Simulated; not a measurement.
# F3H3O3W: a spread of methods and bases, part 2 of 2

Gaussian basis; the settings change from run to run. Earlier steps stand in the parts before.

### 7 B3LYP/def2-mTZVP

Contents of in.yaml:

```yaml
crystal:
  periodic: [false, false, false]
  atoms:
    - {symbol: O, position_ang: [-0.848698, -1.515397, -0.262557]}
    - {symbol: W, position_ang: [-0.117368, 0.173210, 0.037143]}
    - {symbol: O, position_ang: [1.140826, -0.488927, 1.243144]}
    - {symbol: O, position_ang: [1.053742, 0.018903, -1.405359]}
    - {symbol: F, position_ang: [-1.097185, 0.606459, 1.577773]}
    - {symbol: F, position_ang: [0.430711, 1.967819, 0.055050]}
    - {symbol: F, position_ang: [-1.613584, 0.789249, -0.913232]}
    - {symbol: H, position_ang: [-1.612641, -1.697005, -0.816480]}
    - {symbol: H, position_ang: [1.012332, -0.561669, 2.192698]}
    - {symbol: H, position_ang: [1.651877, 0.707369, -1.708191]}
basis:
  gaussian: {orbitals: def2-mTZVP}
hamiltonian: {xc: {name: B3LYP}}
output: {forces: true}
```

Started as:

```bash
dft run in.yaml --threads 4 --pin off --events-out ev --progress --plain --max-ram 11315MiB
```

The log of the run, cut to the lines that bear on the results:

```text
Functional definition: B3LYP
  name "B3LYP"
  cite "Stephens, Devlin, Chabalowski & Frisch, J. Phys. Chem. 98, 11623 (1994) doi:10.1021/j100096a001"
  cite "Becke, Phys. Rev. A 38, 3098 (1988) doi:10.1103/PhysRevA.38.3098"
  cite "Lee, Yang & Parr, Phys. Rev. B 37, 785 (1988) doi:10.1103/PhysRevB.37.785"
  cite "Vosko, Wilk & Nusair, Can. J. Phys. 58, 1200 (1980) doi:10.1139/p80-159"
[...]
1397 factors; their error is unknown
[...]
mean field -16178.87034315 eV, -594.5625186785 hartree, gradient 6.0e-5 eV, S^2 0.000000; 0 other end points of the search recorded, 0 dependent functions left out
[...]
reference -16178.87060642 eV, -594.5625283535 hartree; 34, 34 occupied and 140, 140 virtual orbitals, 1397 factors
Total energy: -16178.87060642 eV, -594.5625283535 hartree
Atom 0 at    -0.848698    -1.515397    -0.262557 Å, force    -0.030202    -0.685378     0.062993 eV/Å
Atom 1 at    -0.117368     0.173210     0.037143 Å, force     0.242162    -0.360588    -0.079766 eV/Å
Atom 2 at     1.140826    -0.488927     1.243144 Å, force     0.603284    -0.280551     0.180745 eV/Å
Atom 3 at     1.053742     0.018903    -1.405359 Å, force     0.308238    -0.331201    -0.519526 eV/Å
Atom 4 at    -1.097185     0.606459     1.577773 Å, force    -0.452562     0.236207     0.768915 eV/Å
Atom 5 at     0.430711     1.967819     0.055050 Å, force     0.255399     0.886296    -0.025478 eV/Å
Atom 6 at    -1.613584     0.789249    -0.913232 Å, force    -0.757611     0.287741    -0.440123 eV/Å
Atom 7 at    -1.612641    -1.697005    -0.816480 Å, force    -0.287810    -0.025330    -0.211216 eV/Å
Atom 8 at     1.012332    -0.561669     2.192698 Å, force    -0.085299    -0.007757     0.346541 eV/Å
Atom 9 at     1.651877     0.707369    -1.708191 Å, force     0.204402     0.280560    -0.083084 eV/Å
Dipole moment:     0.299433    -0.441667    -0.094262 e Å
```

Run time: 4.6 s. Hardware: 4 threads of Arm Neoverse V1, shared host; peak memory 0.5 GiB.

Largest force 0.923 eV/Å, dipole 2.60 D.

### 8 revPBE/def2-SVP

Set apart from the defaults: D3(BJ) with three-body dispersion.

Changes to in.yaml since step 7:

```diff
@@ -14,4 +14,4 @@
 basis:
-  gaussian: {orbitals: def2-mTZVP}
-hamiltonian: {xc: {name: B3LYP}}
+  gaussian: {orbitals: def2-SVP}
+hamiltonian: {xc: {name: revPBE}, dispersion: d3bjatm}
 output: {forces: true}
```

Launched as before.

The log of the run, cut to the lines that bear on the results:

```text
Functional definition: revPBE
  name "revPBE"
  cite "Zhang & Yang, Phys. Rev. Lett. 80, 890 (1998) doi:10.1103/PhysRevLett.80.890"
  cite "Perdew, Burke & Ernzerhof, Phys. Rev. Lett. 77, 3865 (1996) doi:10.1103/PhysRevLett.77.3865"
[...]
1354 factors; their error is unknown
[...]
mean field -16159.45376950 eV, -593.8489727579 hartree, gradient 6.3e-5 eV, S^2 0.000000; 0 other end points of the search recorded, 0 dependent functions left out
[...]
reference -16159.45385973 eV, -593.8489760739 hartree; 34, 34 occupied and 97, 97 virtual orbitals, 1354 factors
Total energy: -16159.95716180 eV, -593.8674720837 hartree
Atom 0 at    -0.848698    -1.515397    -0.262557 Å, force     0.057535    -0.843068     0.194793 eV/Å
Atom 1 at    -0.117368     0.173210     0.037143 Å, force     0.030358    -0.046024    -0.011377 eV/Å
Atom 2 at     1.140826    -0.488927     1.243144 Å, force     0.803546    -0.313619     0.088005 eV/Å
Atom 3 at     1.053742     0.018903    -1.405359 Å, force     0.274896    -0.517221    -0.639669 eV/Å
Atom 4 at    -1.097185     0.606459     1.577773 Å, force    -0.523189     0.228623     0.848809 eV/Å
Atom 5 at     0.430711     1.967819     0.055050 Å, force     0.309574     0.974734    -0.000257 eV/Å
Atom 6 at    -1.613584     0.789249    -0.913232 Å, force    -0.819115     0.320844    -0.521391 eV/Å
Atom 7 at    -1.612641    -1.697005    -0.816480 Å, force    -0.583546    -0.208801    -0.412240 eV/Å
Atom 8 at     1.012332    -0.561669     2.192698 Å, force    -0.033884    -0.082882     0.737995 eV/Å
Atom 9 at     1.651877     0.707369    -1.708191 Å, force     0.483826     0.487414    -0.284668 eV/Å
Dipole moment:     0.249837    -0.368510    -0.078616 e Å
```

It took 2.1 s on 4 threads of Arm Neoverse V1, shared host.

Largest force 1.023 eV/Å, dipole 2.17 D.

### 9 RPA/def2-TZVP

Set apart from the defaults: multiplicity 3, restricted open-shell orbitals, atoms shaken by 0.08 Å, correlated electrons set to outside_noble_gas.

Contents of in.yaml:

```yaml
crystal:
  periodic: [false, false, false]
  atoms:
    - {symbol: O, position_ang: [-0.842568, -1.527411, -0.208928]}
    - {symbol: W, position_ang: [-0.181521, 0.169621, 0.122021]}
    - {symbol: O, position_ang: [1.157966, -0.457509, 1.321369]}
    - {symbol: O, position_ang: [1.121704, -0.015977, -1.434740]}
    - {symbol: F, position_ang: [-1.168918, 0.530609, 1.636844]}
    - {symbol: F, position_ang: [0.648496, 1.911357, 0.100976]}
    - {symbol: F, position_ang: [-1.505303, 0.918732, -0.830192]}
    - {symbol: H, position_ang: [-1.576295, -1.755404, -0.827871]}
    - {symbol: H, position_ang: [0.911601, -0.489006, 2.325972]}
    - {symbol: H, position_ang: [1.616803, 0.890783, -1.623038]}
basis:
  gaussian: {orbitals: def2-TZVP}
magnetization: {spin_polarized: false, initial_magnetization: 2}
hamiltonian: {xc: {name: PBE0}}
correlation: {method: rpa, electrons: outside_noble_gas}
```

Same command.

The log of the run, cut to the lines that bear on the results:

```text
Functional definition: PBE0
  name "PBE0"
  cite "Adamo & Barone, J. Chem. Phys. 110, 6158 (1999) doi:10.1063/1.478522"
  cite "Perdew, Burke & Ernzerhof, Phys. Rev. Lett. 77, 3865 (1996) doi:10.1103/PhysRevLett.77.3865"
  parent pbe
[...]
1751 factors; integrals over basis functions are off by at most 1.3e-3 eV
[...]
mean field -16160.73595533 eV, -593.8960922181 hartree, gradient 6.1e-6 eV, S^2 2.000000; 7 other end points of the search recorded, 0 dependent functions left out
[...]
10 core orbitals not correlated: weight in the atoms' cores, before any rotation towards them, 0.984 or more for the frozen orbitals, at most 0.011 for the correlated occupied ones
reference -16089.49295212 eV, -591.2779601404 hartree; 25, 23 occupied and 209, 211 virtual orbitals, 1751 factors
Total energy: -16152.42889544 eV, -593.5908133979 hartree
```

It took 1.7 min on 4 threads of Arm Neoverse V1, shared host; peak memory 1.1 GiB.

### 10 wPBEh/def2-TZVPP

Set apart from the defaults: relativity set to none, high accuracy.

Contents of in.yaml:

```yaml
crystal:
  periodic: [false, false, false]
  atoms:
    - {symbol: O, position_ang: [-0.848698, -1.515397, -0.262557]}
    - {symbol: W, position_ang: [-0.117368, 0.173210, 0.037143]}
    - {symbol: O, position_ang: [1.140826, -0.488927, 1.243144]}
    - {symbol: O, position_ang: [1.053742, 0.018903, -1.405359]}
    - {symbol: F, position_ang: [-1.097185, 0.606459, 1.577773]}
    - {symbol: F, position_ang: [0.430711, 1.967819, 0.055050]}
    - {symbol: F, position_ang: [-1.613584, 0.789249, -0.913232]}
    - {symbol: H, position_ang: [-1.612641, -1.697005, -0.816480]}
    - {symbol: H, position_ang: [1.012332, -0.561669, 2.192698]}
    - {symbol: H, position_ang: [1.651877, 0.707369, -1.708191]}
basis:
  gaussian: {orbitals: def2-TZVPP}
hamiltonian: {xc: {name: wPBEh}, pseudopotentials: {relativity: none}}
accuracy: high
output: {forces: true}
```

The command is unchanged.

The log of the run, cut to the lines that bear on the results:

```text
Functional definition: wPBEh
  name "wPBEh"
  cite "Heyd, Scuseria & Ernzerhof, J. Chem. Phys. 118, 8207 (2003) doi:10.1063/1.1564060"
  cite "Krukau, Vydrov, Izmaylov & Scuseria, J. Chem. Phys. 125, 224106 (2006) doi:10.1063/1.2404663"
  cite "Heyd & Scuseria, J. Chem. Phys. 120, 7274 (2004) doi:10.1063/1.1668634"
  cite "Ernzerhof & Perdew, J. Chem. Phys. 109, 3313 (1998) doi:10.1063/1.476928"
  cite "Perdew, Burke & Ernzerhof, Phys. Rev. Lett. 77, 3865 (1996) doi:10.1103/PhysRevLett.77.3865"
  parent pbe
[...]
4993 factors; integrals over basis functions are off by at most 6.6e-8 eV
109 factors; integrals over basis functions are off by at most 2.0e-9 eV
[...]
mean field -16167.21846692 eV, -594.1343201250 hartree, gradient 4.2e-8 eV, S^2 0.000000; 0 other end points of the search recorded, 0 dependent functions left out
[...]
Atom 0 at    -0.848698    -1.515397    -0.262557 Å, force    -0.111780    -0.095137    -0.081110 eV/Å
Atom 1 at    -0.117368     0.173210     0.037143 Å, force    -0.023019     0.031759     0.005039 eV/Å
Atom 2 at     1.140826    -0.488927     1.243144 Å, force     0.038002    -0.044585     0.158860 eV/Å
Atom 3 at     1.053742     0.018903    -1.405359 Å, force     0.124365     0.067370    -0.091858 eV/Å
Atom 4 at    -1.097185     0.606459     1.577773 Å, force    -0.017176     0.019728     0.042331 eV/Å
Atom 5 at     0.430711     1.967819     0.055050 Å, force     0.008160     0.048008    -0.008398 eV/Å
Atom 6 at    -1.613584     0.789249    -0.913232 Å, force    -0.044994     0.013048    -0.015522 eV/Å
Atom 7 at    -1.612641    -1.697005    -0.816480 Å, force     0.075572     0.019279     0.056828 eV/Å
Atom 8 at     1.012332    -0.561669     2.192698 Å, force     0.012974     0.009313    -0.096175 eV/Å
Atom 9 at     1.651877     0.707369    -1.708191 Å, force    -0.062103    -0.068782     0.030004 eV/Å
Dipole moment:     0.265643    -0.391813    -0.083585 e Å
```

Run time: 43 s. Hardware: 4 threads of Arm Neoverse V1, shared host; peak memory 2.6 GiB.

Largest force 0.169 eV/Å, dipole 2.31 D.

### 11 The runs in one table

```csv
level,charge,multiplicity,geometry,functions,energy (eV),time
PBE-QIDH/def2-TZVPP,0,1,relaxed,284,-16161.234,40 s
PBE0/def2-TZVPP,0,1,relaxed,284,-16165.992,34 s
rPW86-PBE/def2-mTZVP,1,2,scaled,174,-16190.047,50 s
SVWN5/def2-TZVPP,0,1,relaxed,284,-16083.764,27 s
RPA/def2-SVP,1,2,relaxed,131,-16106.512,42 s
B3LYP/def2-mTZVP,0,1,relaxed,174,-16178.871,4.6 s
revPBE/def2-SVP,0,1,relaxed,131,-16159.957,2.1 s
RPA/def2-TZVP,0,3,shaken,244,-16152.429,1.7 min
wPBEh/def2-TZVPP,0,1,relaxed,284,-16167.218,43 s
```

### 12 What came out

What follows sums up all 2 parts.

```
                                         quantity                   value
                                             runs                       9
                                         quickest  revPBE/def2-SVP, 2.1 s
                                          slowest  RPA/def2-TZVP, 1.7 min
spread of total energies, same state and geometry                 95.1 eV
                  dipole, same state and geometry          2.17 to 2.60 D
```

What this shows: RPA/def2-TZVP took 48 times as long as revPBE/def2-SVP. The jobs differ in tasks and options as well as level. The totals spread over 95 eV; they can't be compared across methods or bases. At the PBE0-D4/def2-TZVP geometry and in the same state, the sound runs without point charges leave forces up to 1.02 eV/Å (revPBE/def2-SVP). At that geometry and state the dipole changes by 20 % between the lowest and highest value.
